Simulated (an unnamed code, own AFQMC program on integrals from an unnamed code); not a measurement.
# SbH3+ (doublet): AFQMC on the coupled-cluster ladder at scale of all distances = 2.032, def2-SVP

Aim: compute SbH3+ (doublet) with auxiliary-field quantum Monte Carlo on the same integrals as coupled cluster, and set the energies side by side.

Program: unnamed code, Gaussian basis, and an in-house AFQMC program on its integrals; all values are calculated. Level of theory: def2-SVP, frozen cores. These are calculated values, not measurements.

The runs, in order: PBE (unrestricted); r2SCAN (unrestricted); PBE0 (unrestricted); B3LYP (unrestricted); wB97M-V (unrestricted); B2PLYP (unrestricted); CCSD(T) on UHF; CCSDT(Q) on UHF; Phaseless AFQMC, CISD trial on UHF; CCSD(T) on ROHF; Phaseless AFQMC, CISD trial on ROHF; Phaseless AFQMC, single-determinant trial on ROHF.

6 further runs of the same task are left out: 1 for a known fault of the program, 5 that didn't finish. Runs told in other sessions of the task aren't counted.

## 1. The system

The geometry derives from a PBE0/def2-TZVP stationary point (not a proven minimum). All distances are scaled together. No spin-orbit coupling is included. Elements past krypton take def2 core potentials.

4 atoms, charge 1, spin multiplicity 2.

Atoms are counted from 1 here; the program's logs count them from 0.

No contacts short enough for the rule that draws bonds.

## 2. PBE (unrestricted)

in.yaml reads:

```yaml
crystal:
  periodic: [false, false, false]
  atoms:
    - {symbol: Sb, position_ang: [0.000074, -0.000032, -0.026344]}
    - {symbol: H, position_ang: [3.225359, 0.027405, 1.069754]}
    - {symbol: H, position_ang: [-1.639723, 2.784057, 1.052807]}
    - {symbol: H, position_ang: [-1.594519, -2.807575, 1.059764]}
basis:
  gaussian: {orbitals: def2-SVP}
total_charge: 1
magnetization: {spin_polarized: true, initial_magnetization: 1}
hamiltonian: {xc: {name: PBE}}
output: {orbitals: {seedname: orbitals}}
```

The run is started by

```bash
$ dft run in.yaml --threads 1 --pin off --events-out ev --progress --plain --max-ram 1382MiB
```

The program printed:

```text
Functional definition: PBE
  name "PBE"
  cite "Perdew, Burke & Ernzerhof, Phys. Rev. Lett. 77, 3865 (1996) doi:10.1103/PhysRevLett.77.3865"
  parent pbe
  parameter kappa = 0.804
  parameter beta = 0.06672455060314922
  exchange = pbe_x(kappa = kappa, mu = beta*pi^2/3)
  correlation = pbe_c(beta = beta)
490 factors; their error is unknown
mean field evaluation 1: about -6562.2366 eV, gradient 2.0e1 eV
mean field evaluation 2: about -6530.4378 eV, gradient 4.7e1 eV
mean field evaluation 4: about -6562.1811 eV, gradient 1.8e1 eV
mean field evaluation 8: about -6568.5726 eV, gradient 1.4e-1 eV
mean field evaluation 16: about -6568.5701 eV, gradient 9.7e-6 eV
mean field evaluation 32: about -6568.6520 eV, gradient 4.8e-3 eV
mean field evaluation 64: about -6568.6520 eV, gradient 7.5e-6 eV
mean field evaluation 96: about -6568.5793 eV, gradient 1.6e-1 eV
mean field evaluation 128: about -6568.0388 eV, gradient 1.4e-6 eV
mean field evaluation 160: about -6568.5802 eV, gradient 1.0e-1 eV
mean field evaluation 192: about -6568.3931 eV, gradient 7.1e-1 eV
mean field evaluation 224: about -6563.8306 eV, gradient 8.9e0 eV
mean field evaluation 256: about -6568.3015 eV, gradient 2.7e0 eV
mean field -6568.65198378 eV, -241.3935080118 hartree, gradient 7.5e-6 eV, S^2 2.527062; 15 other end points of the search recorded, 0 dependent functions left out
reference -6568.65202760 eV, -241.3935096220 hartree; 13, 12 occupied and 28, 29 virtual orbitals, 490 factors
Total energy: -6568.65202760 eV, -241.3935096220 hartree
```

Run time: 12 s. Hardware: 1 thread of Arm Neoverse V1, shared host.

From the report: ⟨S²⟩ of the determinant 2.527 (pure doublet: 0.75). The determinant of PBE (⟨S²⟩ 2.53) is far from a pure spin state, so its energy mixes those of several spin states; that is harmless only where they are near-degenerate.

## 3. r2SCAN (unrestricted)

Edit in.yaml of step 2 so:

```diff
@@ -11,3 +11,2 @@
 magnetization: {spin_polarized: true, initial_magnetization: 1}
-hamiltonian: {xc: {name: PBE}}
-output: {orbitals: {seedname: orbitals}}
+hamiltonian: {xc: {name: r2SCAN}}
```

Same command.

The program printed, cut to the lines that bear on the results:

```text
Functional definition: r2SCAN
  name "r2SCAN"
  cite "Furness, Kaplan, Ning, Perdew & Sun, J. Phys. Chem. Lett. 11, 8208 (2020) doi:10.1021/acs.jpclett.0c02405"
  cite "Furness, Kaplan, Ning, Perdew & Sun, J. Phys. Chem. Lett. 11, 9248 (2020) doi:10.1021/acs.jpclett.0c03077"
  parent r2scan
[...]
490 factors; their error is unknown
[...]
mean field -6571.22834508 eV, -241.4881875432 hartree, gradient 9.0e-6 eV, S^2 2.551487; 18 other end points of the search recorded, 0 dependent functions left out
reference -6571.22836039 eV, -241.4881881059 hartree; 13, 12 occupied and 28, 29 virtual orbitals, 490 factors
Total energy: -6571.22836039 eV, -241.4881881059 hartree
```

It took 37 s on 1 thread of Arm Neoverse V1, shared host.

From the report: ⟨S²⟩ of the determinant 2.551 (pure doublet: 0.75). The determinant of r2SCAN (⟨S²⟩ 2.55) is far from a pure spin state, so its energy mixes those of several spin states; that is harmless only where they are near-degenerate.

## 4. PBE0 (unrestricted)

Edit in.yaml of step 3 so:

```diff
@@ -11,2 +11,3 @@
 magnetization: {spin_polarized: true, initial_magnetization: 1}
-hamiltonian: {xc: {name: r2SCAN}}
+hamiltonian: {xc: {name: PBE0}}
+output: {orbitals: {seedname: orbitals}}
```

Launched as before.

The program printed, cut to the lines that bear on the results:

```text
Functional definition: PBE0
  name "PBE0"
  cite "Adamo & Barone, J. Chem. Phys. 110, 6158 (1999) doi:10.1063/1.478522"
  cite "Perdew, Burke & Ernzerhof, Phys. Rev. Lett. 77, 3865 (1996) doi:10.1103/PhysRevLett.77.3865"
  parent pbe
[...]
493 factors; integrals over basis functions are off by at most 2.6e-4 eV
[...]
mean field -6568.90802959 eV, -241.4029175215 hartree, gradient 6.4e-6 eV, S^2 2.606032; 17 other end points of the search recorded, 0 dependent functions left out
reference -6568.90806424 eV, -241.4029187952 hartree; 13, 12 occupied and 28, 29 virtual orbitals, 493 factors
Total energy: -6568.90806424 eV, -241.4029187952 hartree
```

Wall time 17 s (1 thread of Arm Neoverse V1, shared host).

From the report: ⟨S²⟩ of the determinant 2.606 (pure doublet: 0.75). The determinant of PBE0 (⟨S²⟩ 2.61) is far from a pure spin state, so its energy mixes those of several spin states; that is harmless only where they are near-degenerate.

## 5. B3LYP (unrestricted)

Edit in.yaml of step 4 so:

```diff
@@ -11,3 +11,2 @@
 magnetization: {spin_polarized: true, initial_magnetization: 1}
-hamiltonian: {xc: {name: PBE0}}
-output: {orbitals: {seedname: orbitals}}
+hamiltonian: {xc: {name: B3LYP}}
```

Launched as before.

The program printed, cut to the lines that bear on the results:

```text
Functional definition: B3LYP
  name "B3LYP"
  cite "Stephens, Devlin, Chabalowski & Frisch, J. Phys. Chem. 98, 11623 (1994) doi:10.1021/j100096a001"
  cite "Becke, Phys. Rev. A 38, 3098 (1988) doi:10.1103/PhysRevA.38.3098"
  cite "Lee, Yang & Parr, Phys. Rev. B 37, 785 (1988) doi:10.1103/PhysRevB.37.785"
  cite "Vosko, Wilk & Nusair, Can. J. Phys. 58, 1200 (1980) doi:10.1139/p80-159"
[...]
493 factors; integrals over basis functions are off by at most 2.6e-4 eV
[...]
mean field -6571.11167438 eV, -241.4838999741 hartree, gradient 6.0e-6 eV, S^2 2.540584; 18 other end points of the search recorded, 0 dependent functions left out
reference -6571.11195591 eV, -241.4839103200 hartree; 13, 12 occupied and 28, 29 virtual orbitals, 493 factors
Total energy: -6571.11195591 eV, -241.4839103200 hartree
```

It took 17 s on 1 thread of Arm Neoverse V1, shared host.

From the report: ⟨S²⟩ of the determinant 2.541 (pure doublet: 0.75). The determinant of B3LYP (⟨S²⟩ 2.54) is far from a pure spin state, so its energy mixes those of several spin states; that is harmless only where they are near-degenerate.

## 6. wB97M-V (unrestricted)

Edit in.yaml of step 5 so:

```diff
@@ -11,2 +11,3 @@
 magnetization: {spin_polarized: true, initial_magnetization: 1}
-hamiltonian: {xc: {name: B3LYP}}
+hamiltonian: {xc: {name: wB97M-V}}
+output: {orbitals: {seedname: orbitals}}
```

The command is unchanged.

The program printed, cut to the lines that bear on the results:

```text
Functional definition: wB97M-V
  name "wB97M-V"
  cite "Mardirossian & Head-Gordon, J. Chem. Phys. 144, 214110 (2016) doi:10.1063/1.4952647"
  cite "Becke, J. Chem. Phys. 107, 8554 (1997) doi:10.1063/1.475007"
  cite "Vydrov & Van Voorhis, J. Chem. Phys. 133, 244103 (2010) doi:10.1063/1.3521275"
  # Of w^i u^j: cxij and so on, Table III.
[...]
  gx(w, u) = 1 - cx + cx01*u + cx10*w
  gss(w, u) = css00 + css04*u^4 + css10*w + css20*w^2 + css43*w^4*u^3
  gos(w, u) = cos00 + cos10*w + (cos20 + cos21*u)*w^2 + (cos60 + cos61*u)*w^6
[...]
      + integral(e_c_pw_mod_opposite_spin*gos(b97_w_opposite, b97_u_opposite)) + vv10(b, c)
493 factors; integrals over basis functions are off by at most 2.6e-4 eV
135 factors; integrals over basis functions are off by at most 3.0e-5 eV
[...]
mean field -6567.09434630 eV, -241.3362658903 hartree, gradient 5.9e-6 eV, S^2 2.615001; 11 other end points of the search recorded, 0 dependent functions left out
reference -6567.09438676 eV, -241.3362673770 hartree; 13, 12 occupied and 28, 29 virtual orbitals, 493 factors
Total energy: -6567.09438676 eV, -241.3362673770 hartree
```

Run time: 83 s. Hardware: 1 thread of Arm Neoverse V1, shared host.

From the report: ⟨S²⟩ of the determinant 2.615 (pure doublet: 0.75). The determinant of wB97M-V (⟨S²⟩ 2.62) is far from a pure spin state, so its energy mixes those of several spin states; that is harmless only where they are near-degenerate.

## 7. B2PLYP (unrestricted)

Edit in.yaml of step 6 so:

```diff
@@ -11,3 +11,3 @@
 magnetization: {spin_polarized: true, initial_magnetization: 1}
-hamiltonian: {xc: {name: wB97M-V}}
-output: {orbitals: {seedname: orbitals}}
+hamiltonian: {xc: {name: B2PLYP}}
+correlation: {electrons: outside_noble_gas}
```

The command is unchanged.

The program printed, cut to the lines that bear on the results:

```text
Functional definition: B2PLYP
  name "B2PLYP"
  cite "Grimme, J. Chem. Phys. 124, 034108 (2006) doi:10.1063/1.2148954"
  cite "Becke, Phys. Rev. A 38, 3098 (1988) doi:10.1103/PhysRevA.38.3098"
  cite "Lee, Yang & Parr, Phys. Rev. B 37, 785 (1988) doi:10.1103/PhysRevB.37.785"
[...]
493 factors; integrals over basis functions are off by at most 2.6e-4 eV
[...]
mean field -6560.57570117 eV, -241.0967100999 hartree, gradient 4.3e-6 eV, S^2 2.646569; 16 other end points of the search recorded, 0 dependent functions left out
9 core orbitals not correlated: weight in the atoms' cores, before any rotation towards them, 1.000 or more for the frozen orbitals, at most 0.000 for the correlated occupied ones
reference -6560.57589011 eV, -241.0967170434 hartree; 4, 3 occupied and 28, 29 virtual orbitals, 493 factors
second order -1.31029733 eV of doubles, -0.00000000 eV of singles
Total energy: -6560.92967039 eV, -241.1097182288 hartree
```

It took 15 s on 1 thread of Arm Neoverse V1, shared host.

From the report: ⟨S²⟩ of the determinant 2.647 (pure doublet: 0.75). The determinant of B2PLYP (⟨S²⟩ 2.65) is far from a pure spin state, so its energy mixes those of several spin states; that is harmless only where they are near-degenerate.

## 8. CCSD(T) on UHF

Edit in.yaml of step 7 so:

```diff
@@ -11,3 +11,2 @@
 magnetization: {spin_polarized: true, initial_magnetization: 1}
-hamiltonian: {xc: {name: B2PLYP}}
-correlation: {electrons: outside_noble_gas}
+correlation: {method: ccsd_t, electrons: outside_noble_gas, hamiltonian_folder: ham}
```

The command is unchanged.

The program printed, cut to the lines that bear on the results:

```text
Functional definition: HF
  name "HF"
  cite "Fock, Z. Phys. 61, 126 (1930) doi:10.1007/BF01340294"
  parent pbe
[...]
493 factors; integrals over basis functions are off by at most 2.6e-4 eV
[...]
mean field -6543.23182303 eV, -240.4593343346 hartree, gradient 2.0e-6 eV, S^2 2.707288; 35 other end points of the search recorded, 0 dependent functions left out
determinant -6543.23182303 eV, -240.4593343346 hartree, with singles and doubles -6544.62408891 eV, -240.5104991617 hartree
determinant -6543.21463390 eV, -240.4587026455 hartree, with singles and doubles -6544.61447834 eV, -240.5101459799 hartree
determinant -6543.21218802 eV, -240.4586127614 hartree, with singles and doubles -6544.60044456 eV, -240.5096302480 hartree
determinant -6543.21217651 eV, -240.4586123381 hartree, with singles and doubles -6544.60038189 eV, -240.5096279449 hartree
[...]
determinant -6542.62224991 eV, -240.4369329355 hartree, with singles and doubles -6544.11197479 eV, -240.4916793151 hartree
determinant -6540.41207988 eV, -240.3557106851 hartree, with singles and doubles -6543.91320488 eV, -240.4843746555 hartree
determinant -6535.56648581 eV, -240.1776383873 hartree, with singles and doubles -6543.08481243 eV, -240.4539317945 hartree
9 core orbitals not correlated: weight in the atoms' cores, before any rotation towards them, 1.000 or more for the frozen orbitals, at most 0.000 for the correlated occupied ones
reference -6543.23182303 eV, -240.4593343346 hartree; 4, 3 occupied and 28, 29 virtual orbitals, 493 factors
second order -0.99849834 eV of doubles, -0.00000000 eV of singles
cycle   1  -1.40473543 eV  change   -2.3e-8 eV  update   9.0e-6
[...]
cycle   3  -1.40473673 eV  change   -6.2e-7 eV  update   8.0e-6
perturbative correction -0.02114920 eV, -0.0007772189 hartree
Total energy: -6544.65770897 eV, -240.5117346762 hartree
```

It took 25 s on 1 thread of Arm Neoverse V1, shared host.

From the report: ⟨S²⟩ of the determinant 2.707 (pure doublet: 0.75); correlation -1.4259 eV; T1 0.016; largest double amplitude 0.09. The determinant of CCSD(T) (⟨S²⟩ 2.71) is far from a pure spin state, so its energy mixes those of several spin states; high orders of coupled cluster remove much of that, low ones don't.

This run also writes the integrals to the folder ham.

(Part 1 of 2 ends here.)
